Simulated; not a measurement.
# CsRe: what a guessed cell relaxes into

The task: take a trial cell of CsRe to zero force and stress.

Program: an electronic-structure code. Level of theory: DFT PBE, scalar-relativistic, plane waves, PAW. These are calculated values, not measurements.

### Step 1. The starting structure

The structure is cubic, space group F-43m (No. 216). The conventional cell has a = 6.845 Å, b = 6.845 Å, c = 6.845 Å, α = 90.00°, β = 90.00°, γ = 90.00°. Cs (site symmetry -43m) has 4 Re at 2.96 Å as nearest neighbours. Re (site symmetry -43m) is surrounded by 4 Cs at 2.96 Å.

Coordinates:

```cif
data_structure
_symmetry_space_group_name_H-M 'F-43m'
_symmetry_Int_Tables_number 216
_cell_length_a 6.8446
_cell_length_b 6.8446
_cell_length_c 6.8446
_cell_angle_alpha 90.000
_cell_angle_beta 90.000
_cell_angle_gamma 90.000
_cell_volume 320.66
loop_
_atom_site_label
_atom_site_type_symbol
_atom_site_symmetry_multiplicity
_atom_site_Wyckoff_symbol
_atom_site_fract_x
_atom_site_fract_y
_atom_site_fract_z
_atom_site_occupancy
Cs1 Cs 4 d 0.25000 0.25000 0.75000 1
Re1 Re 4 b 0.50000 0.00000 0.00000 1
```

A structure generator made this guess: species swapped into a database cell of ZnTe (F-43m, No. 216), with Re on the Zn sites and Cs on the Te sites. Its size is a rough estimate.

### Step 2. Probe: one point on a coarse mesh

Input file input.yaml:

```yaml
crystal:
  lattice:
    - [0.0, 3.42230239, 3.42230239]
    - [3.42230239, 0.0, 3.42230239]
    - [3.42230239, 3.42230239, 0.0]
  atoms:
    - { symbol: Cs, position: [0.25, 0.25, 0.25] }
    - { symbol: Re, position: [0.5, 0.5, 0.5] }
basis:
  ecutwfc: 420
kpoints:
  mp_grid: { grid: [4, 4, 4] }
hamiltonian:
  xc: pbe
scf:
  occupations: { method: gaussian, width: 0.1 }
  lower_state_search: "off"
output:
  forces: true
  stress: true
  eigenvalues: true
```

Run with:

```console
$ dft run input.yaml --threads 1 --pin off --max-ram 2048MiB --backend cpu --events-out ev --progress --plain --runs-dir out
```

The log of the run, cut to the lines that bear on the results:

```text
Warning: RAYON_NUM_THREADS=1 ignored (pool sized by the plan → 1); use --threads N
[...]
Pseudopotentials: kind: paw
Pseudopotential: Cs, paw, valence charge 9, recommended cutoff 420 eV (normal), Cs.paw
Pseudopotential: Re, paw, valence charge 15, recommended cutoff 420 eV (normal), Re.paw
Functional definition: PBE
[...]
Crystal: 2 atoms, lattice volume = 80.165 Å³
Basis set: ecut = 420 eV, 1471 PW (Γ), exchange–correlation on 72×72×72 points (8 copies of the dense FFT grid, shifted against one another)
Bands: 16, of which v1, the nominal top of the filled ones, is band 12 counted from 1 (11 counted from 0)
Symmetry: 24 space group operations
Space group: F-43m (ITA 216), of the structure as read, at distance tolerance 4.3e-5 Å
k-points: 8 of 64 (time reversal used)
[...]
SCF iter   1: F=—  HF=-16530.526505 eV  |F-HF|=—  |Δ(HF+E_count)|=         —  Δρ=2.12e-2  dr2=7.66e-1  ethr=1.77e-3  ⟨swp⟩=5.4  Hψ=661  notcnv=0
[...]
SCF iter   8: F=-16530.408226 eV  HF=-16530.408226 eV  |F-HF|=1.25e-9  |Δ(HF+E_count)|=   4.33e-8  Δρ=1.51e-6  dr2=3.71e-9  ethr=4.17e-10  ⟨swp⟩=4.8  Hψ=495  notcnv=0
[...]
SCF converged after 8 iterations
Free energy (F): -16530.408226 eV
[...]
E sigma→0 (E₀):  -16530.386069 eV
Entropy (-TS):   -0.044313 eV (-22.157 meV/atom)
Fermi energy:    6.800078 eV
[...]
--- Forces (eV/Å), atoms counted from 1 ---
  atom   1  Cs    -0.00000000     0.00000000     0.00000000
  atom   2  Re     0.00000000    -0.00000000    -0.00000000
[...]
--- Stress (GPa, compression-positive) ---
       -1.092012      -0.000000       0.000000
        0.000000      -1.092012      -0.000000
        0.000000      -0.000000      -1.092012
  P = ⅓ Tr σ = -1.0920 GPa (-10.920 kbar)
--- Band table (eV; the first three rows and the last of 8) ---
  k-point 0: bands = ["-72.3456", "-34.2843", "-34.2843", "-34.2843", "-14.9786", "-1.9714", "-1.9714", "-1.9714", "4.5192", "6.2031", "6.2031", "7.3056", "7.3056", "7.3056", "10.2306", "10.2306"]
[...]
```

It took 0.75 s on 1 thread of AMD EPYC 9R45 (Zen 5), shared host; peak memory 0.39 GiB.

From the probe: pressure -1.1 GPa, largest force 0.00 eV/Å, gap on this mesh none (metal). The relaxation goes to the converged mesh at once.

### Step 3. Relaxation on the finer mesh

Edit input.yaml of step 2 so:

```diff
@@ -11,3 +11,3 @@
 kpoints:
-  mp_grid: { grid: [4, 4, 4] }
+  mp_grid: { grid: [14, 14, 14] }
 hamiltonian:
@@ -16,3 +16,2 @@
   occupations: { method: gaussian, width: 0.1 }
-  lower_state_search: "off"
 output:
@@ -21 +20,10 @@
   eigenvalues: true
+  write_density: true
+  write_potential: true
+  elf: true
+  volumetric_format: npy
+relax:
+  adjacent_minimum: "off"
+  f_tol: 0.01
+  max_steps: 80
+  cell: { stress_tol: 0.05 }
```

Run with:

```console
$ dft run input.yaml --threads 1 --pin off --max-ram 2048MiB --backend cpu --events-out ev --progress --plain --runs-dir out
```

The log of the run:

```text
Warning: RAYON_NUM_THREADS=1 ignored (pool sized by the plan → 1); use --threads N
Engine: dft, x86_64-unknown-linux-gnu
Pseudopotentials: kind: paw
Pseudopotential: Cs, paw, valence charge 9, recommended cutoff 420 eV (normal), Cs.paw
Pseudopotential: Re, paw, valence charge 15, recommended cutoff 420 eV (normal), Re.paw
Functional definition: PBE
  parameter kappa = 0.804
  parameter beta = 0.06672455060314922
  exchange = pbe_x(kappa = kappa, mu = beta*pi^2/3)
  correlation = pbe_c(beta = beta)
Crystal: 2 atoms, lattice volume = 80.165 Å³
Basis set: ecut = 420 eV, 1471 PW (Γ), exchange–correlation on 72×72×72 points (8 copies of the dense FFT grid, shifted against one another)
Bands: 16, of which v1, the nominal top of the filled ones, is band 12 counted from 1 (11 counted from 0)
Symmetry: 24 space group operations
Space group: F-43m (ITA 216), of the structure as read, at distance tolerance 4.3e-5 Å
k-points: 104 of 2744 (time reversal used)
Non-local potential: Cs, projectors of the file, l = 0: 3, l = 1: 2, l = 2: 2, l = 3: 2
Non-local potential: Re, projectors of the file, l = 0: 3, l = 1: 2, l = 2: 2, l = 3: 1
PAW form: soft (Blöchl's): semilocal exchange-correlation on the pseudo side does not see the compensation charge
PAW one-centre angular grid: Cs, 194 points (default); XC on 64 Gauss nodes
PAW one-centre angular grid: Re, 590 points (default); XC on 64 Gauss nodes
Initial density: superposition of atomic densities (neutral atoms: chi_scale 0, normalization atom), corrected by the library's trained network
Initial wavefunctions: pseudopotential atomic-orbital guess
Functional: x = pbe(κ = 0.804, μ = 0.2195149727645171), c = pbe(β = 0.06672455060314922)
SCF iter   1: F=—  HF=-16530.528466 eV  |F-HF|=—  |Δ(HF+E_count)|=         —  Δρ=2.04e-2  dr2=7.25e-1  ethr=1.77e-3  ⟨swp⟩=5.2  Hψ=8668  notcnv=0
preconditioner: auto → LDOS  [metal: Δε(μ)=0.002 eV  Ē_g=6.110 eV  σ=0.100 eV  W_gap=0.01  n_scr=14 (ndim 8)  ℏωp=15.5 eV  f_vac=0.080  D(μ)=6.62/eV (n_scr^D=64)  β→1.0]
SCF iter   2: F=—  HF=-16530.424862 eV  |F-HF|=—  |Δ(HF+E_count)|=   1.04e-1  Δρ=7.31e-3  dr2=5.70e-2  ethr=1.77e-3  ⟨swp⟩=2.0  Hψ=3308  notcnv=0  defer=1
SCF iter   3: F=—  HF=-16530.429334 eV  |F-HF|=—  |Δ(HF+E_count)|=   4.47e-3  Δρ=5.41e-3  dr2=4.34e-2  ethr=2.38e-4  ⟨swp⟩=3.1  Hψ=3315  notcnv=0  defer=1
SCF iter   4: F=—  HF=-16530.423110 eV  |F-HF|=—  |Δ(HF+E_count)|=   6.22e-3  Δρ=7.40e-4  dr2=4.01e-4  ethr=1.81e-4  ⟨swp⟩=2.0  Hψ=2169  notcnv=0  defer=1
SCF iter   5: F=—  HF=-16530.423326 eV  |F-HF|=—  |Δ(HF+E_count)|=   2.15e-4  Δρ=8.37e-5  dr2=6.79e-6  ethr=1.67e-6  ⟨swp⟩=2.6  Hψ=3036  notcnv=0  defer=1
SCF iter   6: F=—  HF=-16530.423330 eV  |F-HF|=—  |Δ(HF+E_count)|=   4.32e-6  Δρ=1.55e-5  dr2=2.72e-7  ethr=2.83e-8  ⟨swp⟩=2.0  Hψ=2447  notcnv=0  defer=1
SCF iter   7: F=-16530.423330 eV  HF=-16530.423330 eV  |F-HF|=1.24e-8  |Δ(HF+E_count)|=   9.21e-8  Δρ=4.74e-6  dr2=2.85e-8  ethr=4.17e-10  ⟨swp⟩=9.4  Hψ=11815  notcnv=0
SCF 1 converged in 7 iterations: F = -16530.423330 eV  dr2 = 2.85e-8
relax step   1: F+E_penalty+E_count = -16530.42333025 eV  Δ(F+E_penalty+E_count) = +0.000e0 eV  max|allowed force component| = 2.868e-16 eV/Å  Δτ_max = 0.0000 Å  P = -1.605 GPa  Ω = 80.165 Å³  (7 SCF iters, dr2 threshold 1.00e-7 eV, accepted)
Crystal: 2 atoms, lattice volume = 75.437 Å³
Basis set: ecut = 420 eV, 1459 PW (Γ), exchange–correlation on 72×72×72 points (8 copies of the dense FFT grid, shifted against one another)
Initial density: handed on by an earlier stage of this run
Initial wavefunctions: those handed on with the density
iter 1 solved again at ethr=1.65e-4 eV; its pass at ethr=3.10e-3 eV (dr2=3.95e-2 eV) is discarded
SCF iter   1: F=—  HF=-16530.482814 eV  |F-HF|=—  |Δ(HF+E_count)|=         —  Δρ=5.17e-3  dr2=3.94e-2  ethr=1.65e-4  ⟨swp⟩=1.0  Hψ=10130  notcnv=0
preconditioner: auto → LDOS  [metal: Δε(μ)=0.008 eV  Ē_g=6.088 eV  σ=0.100 eV  W_gap=0.05  n_scr=14 (ndim 8)  ℏωp=16.0 eV  f_vac=0.024  D(μ)=7.91/eV (n_scr^D=112)  β→1.0]
SCF iter   2: F=—  HF=-16530.474641 eV  |F-HF|=—  |Δ(HF+E_count)|=   8.17e-3  Δρ=1.72e-3  dr2=3.74e-3  ethr=1.64e-4  ⟨swp⟩=2.0  Hψ=2362  notcnv=0
SCF iter   3: F=—  HF=-16530.474497 eV  |F-HF|=—  |Δ(HF+E_count)|=   1.44e-4  Δρ=1.01e-3  dr2=1.59e-3  ethr=1.56e-5  ⟨swp⟩=1.6  Hψ=2103  notcnv=0
SCF iter   4: F=—  HF=-16530.474314 eV  |F-HF|=—  |Δ(HF+E_count)|=   1.83e-4  Δρ=3.17e-4  dr2=6.08e-5  ethr=6.62e-6  ⟨swp⟩=2.0  Hψ=2097  notcnv=0
SCF iter   5: F=—  HF=-16530.474308 eV  |F-HF|=—  |Δ(HF+E_count)|=   5.59e-6  Δρ=4.80e-5  dr2=1.63e-6  ethr=2.53e-7  ⟨swp⟩=2.0  Hψ=2936  notcnv=0
SCF iter   6: F=-16530.474309 eV  HF=-16530.474309 eV  |F-HF|=1.62e-9  |Δ(HF+E_count)|=   1.10e-6  Δρ=6.84e-6  dr2=4.29e-8  ethr=8.33e-10  ⟨swp⟩=9.7  Hψ=12269  notcnv=0
SCF 2 converged in 6 iterations: F = -16530.474309 eV  dr2 = 4.29e-8
relax step   2: F+E_penalty+E_count = -16530.47430938 eV  Δ(F+E_penalty+E_count) = -5.098e-2 eV  max|allowed force component| = 2.868e-16 eV/Å  Δτ_max = 0.0000 Å  P = -1.783 GPa  Ω = 75.437 Å³  energy of the carried Pulay correction = +6.582e-4 eV  (6 SCF iters, dr2 threshold 2.00e-7 eV, accepted)
Crystal: 2 atoms, lattice volume = 64.729 Å³
Basis set: ecut = 420 eV, 1243 PW (Γ), exchange–correlation on 72×72×72 points (8 copies of the dense FFT grid, shifted against one another)
iter 1 solved again at ethr=1.22e-3 eV; its pass at ethr=3.10e-3 eV (dr2=2.92e-1 eV) is discarded
SCF iter   1: F=—  HF=-16530.649054 eV  |F-HF|=—  |Δ(HF+E_count)|=         —  Δρ=1.51e-2  dr2=2.90e-1  ethr=1.22e-3  ⟨swp⟩=1.0  Hψ=10557  notcnv=0
preconditioner: auto → Kerker (q_TF=auto, 2.312 Å⁻¹)  [metal: Δε(μ)=0.006 eV  Ē_g=6.601 eV  σ=0.100 eV  W_gap=0.03  n_scr=14 (ndim 8)  ℏωp=17.3 eV  f_vac=0.005  D(μ)=7.47/eV (n_scr^D=112)]
SCF iter   2: F=—  HF=-16530.607247 eV  |F-HF|=—  |Δ(HF+E_count)|=   4.18e-2  Δρ=8.32e-3  dr2=9.65e-2  ethr=1.21e-3  ⟨swp⟩=1.0  Hψ=1664  notcnv=0
SCF iter   3: F=—  HF=-16530.584813 eV  |F-HF|=—  |Δ(HF+E_count)|=   2.24e-2  Δρ=1.14e-3  dr2=1.02e-3  ethr=4.02e-4  ⟨swp⟩=2.0  Hψ=2489  notcnv=0
SCF iter   4: F=—  HF=-16530.584883 eV  |F-HF|=—  |Δ(HF+E_count)|=   6.99e-5  Δρ=2.76e-4  dr2=4.68e-5  ethr=4.24e-6  ⟨swp⟩=2.5  Hψ=2457  notcnv=0
SCF iter   5: F=—  HF=-16530.584890 eV  |F-HF|=—  |Δ(HF+E_count)|=   6.69e-6  Δρ=7.58e-5  dr2=7.29e-6  ethr=1.95e-7  ⟨swp⟩=2.5  Hψ=2660  notcnv=0
SCF iter   6: F=—  HF=-16530.584890 eV  |F-HF|=—  |Δ(HF+E_count)|=   4.76e-7  Δρ=3.00e-5  dr2=1.31e-6  ethr=3.04e-8  ⟨swp⟩=2.1  Hψ=2570  notcnv=0
SCF iter   7: F=-16530.584891 eV  HF=-16530.584891 eV  |F-HF|=8.11e-8  |Δ(HF+E_count)|=   4.28e-7  Δρ=1.08e-5  dr2=1.36e-7  ethr=8.33e-10  ⟨swp⟩=6.9  Hψ=10645  notcnv=0
the search or the solves at the SCF's close seem to have found levels that the self-consistency loop had missed (the run counts 1). By its estimate they hold under 1e-12 electrons; where the run keeps them, the occupations were computed again with them
SCF 3 converged in 7 iterations: F = -16530.584891 eV  dr2 = 1.36e-7
relax step   3: F+E_penalty+E_count = -16530.58489070 eV  Δ(F+E_penalty+E_count) = -1.106e-1 eV  max|allowed force component| = 2.232e-16 eV/Å  Δτ_max = 0.0000 Å  P = -1.122 GPa  Ω = 64.729 Å³  energy of the carried Pulay correction = +2.308e-3 eV  (7 SCF iters, dr2 threshold 2.00e-7 eV, accepted)
[... 12 lines left out ...]
relax step   4: F+E_penalty+E_count = -16530.53539075 eV  Δ(F+E_penalty+E_count) = +4.950e-2 eV  max|allowed force component| = 1.758e-16 eV/Å  Δτ_max = 0.0000 Å  P = +4.105 GPa  Ω = 55.086 Å³  energy of the carried Pulay correction = +4.019e-3 eV  (7 SCF iters, dr2 threshold 2.00e-7 eV, rejected (line search))
[... 15 lines left out ...]
relax step   5: F+E_penalty+E_count = -16530.59743886 eV  Δ(F+E_penalty+E_count) = -1.255e-2 eV  max|allowed force component| = 2.631e-17 eV/Å  Δτ_max = 0.0000 Å  P = -0.485 GPa  Ω = 62.386 Å³  energy of the carried Pulay correction = +2.703e-3 eV  (11 SCF iters, accepted)
[... 10 lines left out ...]
relax step   6: F+E_penalty+E_count = -16530.59964014 eV  Δ(F+E_penalty+E_count) = -2.201e-3 eV  max|allowed force component| = 2.235e-16 eV/Å  Δτ_max = 0.0000 Å  P = -0.017 GPa  Ω = 61.154 Å³  energy of the carried Pulay correction = +2.915e-3 eV  (6 SCF iters, dr2 threshold 2.00e-7 eV, accepted)
Basis set: ecut = 420 eV, 1243 PW (Γ), exchange–correlation on 60×60×60 points (8 copies of the dense FFT grid, shifted against one another)
Initial wavefunctions: pseudopotential atomic-orbital guess (no wavefunctions were taken with the density)
iter 1 solved again at ethr=4.26e-7 eV; its pass at ethr=3.10e-3 eV (dr2=1.02e-4 eV) is discarded
SCF iter   1: F=—  HF=-16530.597544 eV  |F-HF|=—  |Δ(HF+E_count)|=         —  Δρ=4.00e-4  dr2=1.21e-5  ethr=4.26e-7  ⟨swp⟩=3.0  Hψ=13543  notcnv=0
preconditioner: auto → Kerker (q_TF=auto, 2.334 Å⁻¹)  [metal: Δε(μ)=0.004 eV  Ē_g=6.906 eV  σ=0.100 eV  W_gap=0.02  n_scr=14 (ndim 8)  ℏωp=17.8 eV  f_vac=0.003  D(μ)=7.39/eV (n_scr^D=112)]
SCF iter   2: F=—  HF=-16530.597550 eV  |F-HF|=—  |Δ(HF+E_count)|=   6.91e-6  Δρ=2.03e-4  dr2=2.95e-6  ethr=5.04e-8  ⟨swp⟩=1.0  Hψ=1697  notcnv=0
SCF iter   3: F=—  HF=-16530.597551 eV  |F-HF|=—  |Δ(HF+E_count)|=   8.15e-7  Δρ=1.22e-5  dr2=8.07e-8  ethr=1.23e-8  ⟨swp⟩=2.5  Hψ=2854  notcnv=0
SCF iter   4: F=—  HF=-16530.597552 eV  |F-HF|=—  |Δ(HF+E_count)|=   6.75e-7  Δρ=2.39e-6  dr2=6.25e-9  ethr=3.36e-10  ⟨swp⟩=2.0  Hψ=1932  notcnv=0
SCF iter   5: F=—  HF=-16530.597552 eV  |F-HF|=—  |Δ(HF+E_count)|=  1.75e-10  Δρ=8.64e-7  dr2=1.11e-9  ethr=2.60e-11  ⟨swp⟩=1.4  Hψ=1782  notcnv=0
SCF iter   6: F=—  HF=-16530.597552 eV  |F-HF|=—  |Δ(HF+E_count)|=  4.11e-10  Δρ=2.70e-7  dr2=6.52e-11  ethr=4.64e-12  ⟨swp⟩=2.1  Hψ=2104  notcnv=0
SCF iter   7: F=-16530.597552 eV  HF=-16530.597552 eV  |F-HF|=3.64e-12  |Δ(HF+E_count)|=  4.00e-11  Δρ=7.48e-8  dr2=2.60e-12  ethr=1.00e-12  ⟨swp⟩=5.7  Hψ=6922  notcnv=0
SCF 7 converged in 7 iterations: F = -16530.597552 eV  dr2 = 2.60e-12
relax step   7: F+E_penalty+E_count = -16530.59755195 eV  Δ(F+E_penalty+E_count) = +2.088e-3 eV  max|allowed force component| = 2.055e-16 eV/Å  Δτ_max = 0.0000 Å  P = -0.038 GPa  Ω = 61.154 Å³  stress off target by 3.79e-2 GPa  SCF on the basis re-selected at this cell (its energy is not comparable with the rows above)  (7 SCF iters)
basis re-selected at this cell: Δ(F+E_penalty+E_count) = +2.088e-3 eV, ΔP = -0.021 GPa vs the last step (what re-selecting the basis moved, of the pressure what is left beyond the Pulay correction that the steps carried, after the strain that the cell walked since its last selection, with what the two solves' SCF thresholds leave and, on support functions, any second-order correction that the steps lacked; it is no measure of the basis error at this ecutwfc). The dense FFT grid was sized anew with the basis: this SCF ran on 30×30×30 points, the steps before it on 36×36×36, so part of this shift can come from that change (see relax.cell in the input reference). This SCF's stress stands 3.79e-2 GPa from its target on what of the cell is left free (relax.cell.stress_tol is 5.00e-2 GPa) and its largest allowed force component is 2.05e-16 eV/Å (relax.f_tol is 1.00e-2 eV/Å): within both
SCF converged after 7 iterations
Free energy (F): -16530.597552 eV
Harris-Foulkes:  -16530.597552 eV  (|F-HF|=3.64e-12)
Internal energy: -16530.560628 eV  (E = F + TS)
E sigma→0 (E₀):  -16530.579090 eV
Entropy (-TS):   -0.036924 eV (-18.462 meV/atom)
Fermi energy:    10.363865 eV
--- Per-component energies (eV) ---
  E_band       = -268.144560
  E_kinetic    = 686.817376
  E_local      = -1825.384756  (includes V_loc(G=0)·N_el)
  E_nonlocal   = 87.576300
  E_hartree    = 687.845229
  E_xc         = -574.859149
  E_vxc        = -427.009424  (∫ρ·V_xc dr)
  E_paw        = -13728.162719  (= ΣΔE_a)
  E_vpaw       = -165.834471  (= ΣTr[D̂ρ^β])
  E_aug_tail   = -0.000080  (compensation charges beyond the density's cutoff)
  E_ewald      = -1864.392829
  E_smearing   = -0.036924  (= −TS)
  E_closure    = 0.000000  (closes the sum)
  Σ components = -16530.597552   (vs F -16530.597552, Δ=0.00e0)
--- Forces (eV/Å), atoms counted from 1 ---
  atom   1  Cs    -0.00000000     0.00000000     0.00000000
  atom   2  Re     0.00000000    -0.00000000    -0.00000000
  max |Σ_I F_I| component: 4.03e-16 eV/Å
--- Stress (GPa, compression-positive) ---
       -0.037938       0.000000       0.000000
        0.000000      -0.037938       0.000000
        0.000000       0.000000      -0.037938
  P = ⅓ Tr σ = -0.0379 GPa (-0.379 kbar)
--- Band table (eV; the first three rows and the last of 104) ---
  k-point 0: bands = ["-68.7077", "-30.7454", "-30.7454", "-30.7454", "-12.2372", "0.7341", "0.7341", "0.7341", "7.9724", "9.1397", "9.1397", "11.2618", "11.2618", "11.2618", "13.8932", "13.8932"]
  k-point 1: bands = ["-68.7077", "-30.7460", "-30.7455", "-30.7455", "-12.2294", "0.6920", "0.7373", "0.7373", "8.0983", "9.1190", "9.1190", "11.1620", "11.2659", "11.2659", "13.6918", "13.9267"]
  k-point 2: bands = ["-68.7077", "-30.7475", "-30.7457", "-30.7457", "-12.2076", "0.5799", "0.7463", "0.7463", "8.4469", "9.0756", "9.0756", "10.8705", "11.2435", "11.2435", "13.3188", "14.0420"]
  k-point 103: bands = ["-68.7076", "-30.7562", "-30.7499", "-30.7488", "-12.0258", "0.1683", "0.5045", "0.8099", "8.3349", "8.6657", "9.5372", "10.1180", "10.6589", "12.0015", "13.6568", "14.4684"]
--- Relaxed structure (6 steps of the walk, 5 accepted, 1 SCFs on fresh bases) ---
  F+E_penalty+E_count = -16530.59755195 eV   max|allowed force component| = 2.055e-16 eV/Å   (the final SCF, on the basis selected at the relaxed cell)
  cell:  # Å, volume = 61.1545 Å³
    - [1.3448040871170888e-33, 3.1270353524962164, 3.1270353524962164]
    - [3.1270353524962164, -4.366443010711033e-33, 3.1270353524962164]
    - [3.1270353524962164, 3.1270353524962164, -1.4262611010941156e-32]
  atoms:
    - { symbol: Cs, position: [0.25, 0.25, 0.25] }
    - { symbol: Re, position: [0.5, 0.5, 0.5] }
```

Wall time 46 s (1 thread of AMD EPYC 9R45 (Zen 5), shared host); peak memory 0.56 GiB.

The steps of the relaxation:

| step | energy from step 1 (eV/cell) | largest force component (eV/Å) | pressure (GPa) | volume (Å³) |
| --- | --- | --- | --- | --- |
| 1 | 0.0000 | 0.0000 | -1.60 | 80.17 |
| 2 | -0.0510 | 0.0000 | -1.78 | 75.44 |
| 3 | -0.1616 | 0.0000 | -1.12 | 64.73 |
| 4 | -0.1121 | 0.0000 | 4.11 | 55.09 |
| 5 | -0.1741 | 0.0000 | -0.48 | 62.39 |
| 6 | -0.1763 | 0.0000 | -0.02 | 61.15 |
| 7 | -0.1742 | 0.0000 | -0.04 | 61.15 |

Step 1 is the start. Step 7 repeats the geometry before it on a plane-wave basis chosen anew for that cell, so its energy need not be comparable with the rows above. Step 4 was tried and not accepted.

Lengths and angles in the start's conventional setting:

|  | before | after | change |
| --- | --- | --- | --- |
| a (Å) | 6.845 | 6.254 | -8.6 % |
| b (Å) | 6.845 | 6.254 | -8.6 % |
| c (Å) | 6.845 | 6.254 | -8.6 % |
| volume (Å³/atom) | 40.08 | 30.58 | -23.7 % |
| shortest distance (Å) | 2.964 | 2.708 | -8.6 % |
| space group (0.01 Å) | F-43m | F-43m | same |

The run keeps the 24 symmetry operations of the start, so it could not have lowered the symmetry.

The maps below are laid out on this run's own conventional cell (a, b, c = 6.254, 6.254, 6.254 Å).

Density in a lattice plane of the grid's cell (edges 6.25 and 6.25 Å, at 0.250 of the third edge), which holds Cs.

Ten even steps from '0' (0.02 e/Å³) to '9' (1.07 e/Å³):
```
111122322111100000000000
112357775321100000000000
013699999631000000000000
125996369952100000000000
125982028952100000000000
125996369952100000000000
013699999631000000000000
112357775321100000000000
111122322111100000000000
111001110011111001110011
100000000000111122322111
100000000000112357775321
000000000000013699999631
100000000000125996369952
100000000000125982028952
100000000000125996369952
000000000000013699999631
100000000000112357775321
100000000000111122322111
111001110011111001110011
```
Columns run along the first of these edges and rows up along the second, over one cell in 24 and 20 even steps from the bottom left corner. Atoms in the plane (fractional): Cs at (0.25, 0.75), Cs at (0.75, 0.25).

ELF in the same plane.

Values, 12 rows by 12 columns:
```
0.25 0.33 0.67 0.77 0.67 0.33 0.25 0.26 0.16 0.11 0.16 0.26
0.19 0.67 0.79 0.48 0.79 0.67 0.19 0.16 0.15 0.13 0.15 0.16
0.20 0.77 0.48 0.02 0.48 0.77 0.20 0.11 0.13 0.12 0.13 0.11
0.19 0.67 0.79 0.48 0.79 0.67 0.19 0.16 0.15 0.13 0.15 0.16
0.25 0.33 0.67 0.77 0.67 0.33 0.25 0.26 0.16 0.11 0.16 0.26
0.34 0.25 0.19 0.20 0.19 0.25 0.34 0.25 0.19 0.20 0.19 0.25
0.25 0.26 0.16 0.11 0.16 0.26 0.25 0.33 0.67 0.77 0.67 0.33
0.19 0.16 0.15 0.13 0.15 0.16 0.19 0.67 0.79 0.48 0.79 0.67
0.20 0.11 0.13 0.12 0.13 0.11 0.20 0.77 0.48 0.02 0.48 0.77
0.19 0.16 0.15 0.13 0.15 0.16 0.19 0.67 0.79 0.48 0.79 0.67
0.25 0.26 0.16 0.11 0.16 0.26 0.25 0.33 0.67 0.77 0.67 0.33
0.34 0.25 0.19 0.20 0.19 0.25 0.34 0.25 0.19 0.20 0.19 0.25
```
Columns run along the first of these edges and rows up along the second, over one cell in 12 and 12 even steps from the bottom left corner. Atoms in the plane (fractional): Cs at (0.25, 0.75), Cs at (0.75, 0.25).

Both are smooth fields of the valence electrons: close to the nuclei they are not physical.

(Part 1 of 2 ends here.)
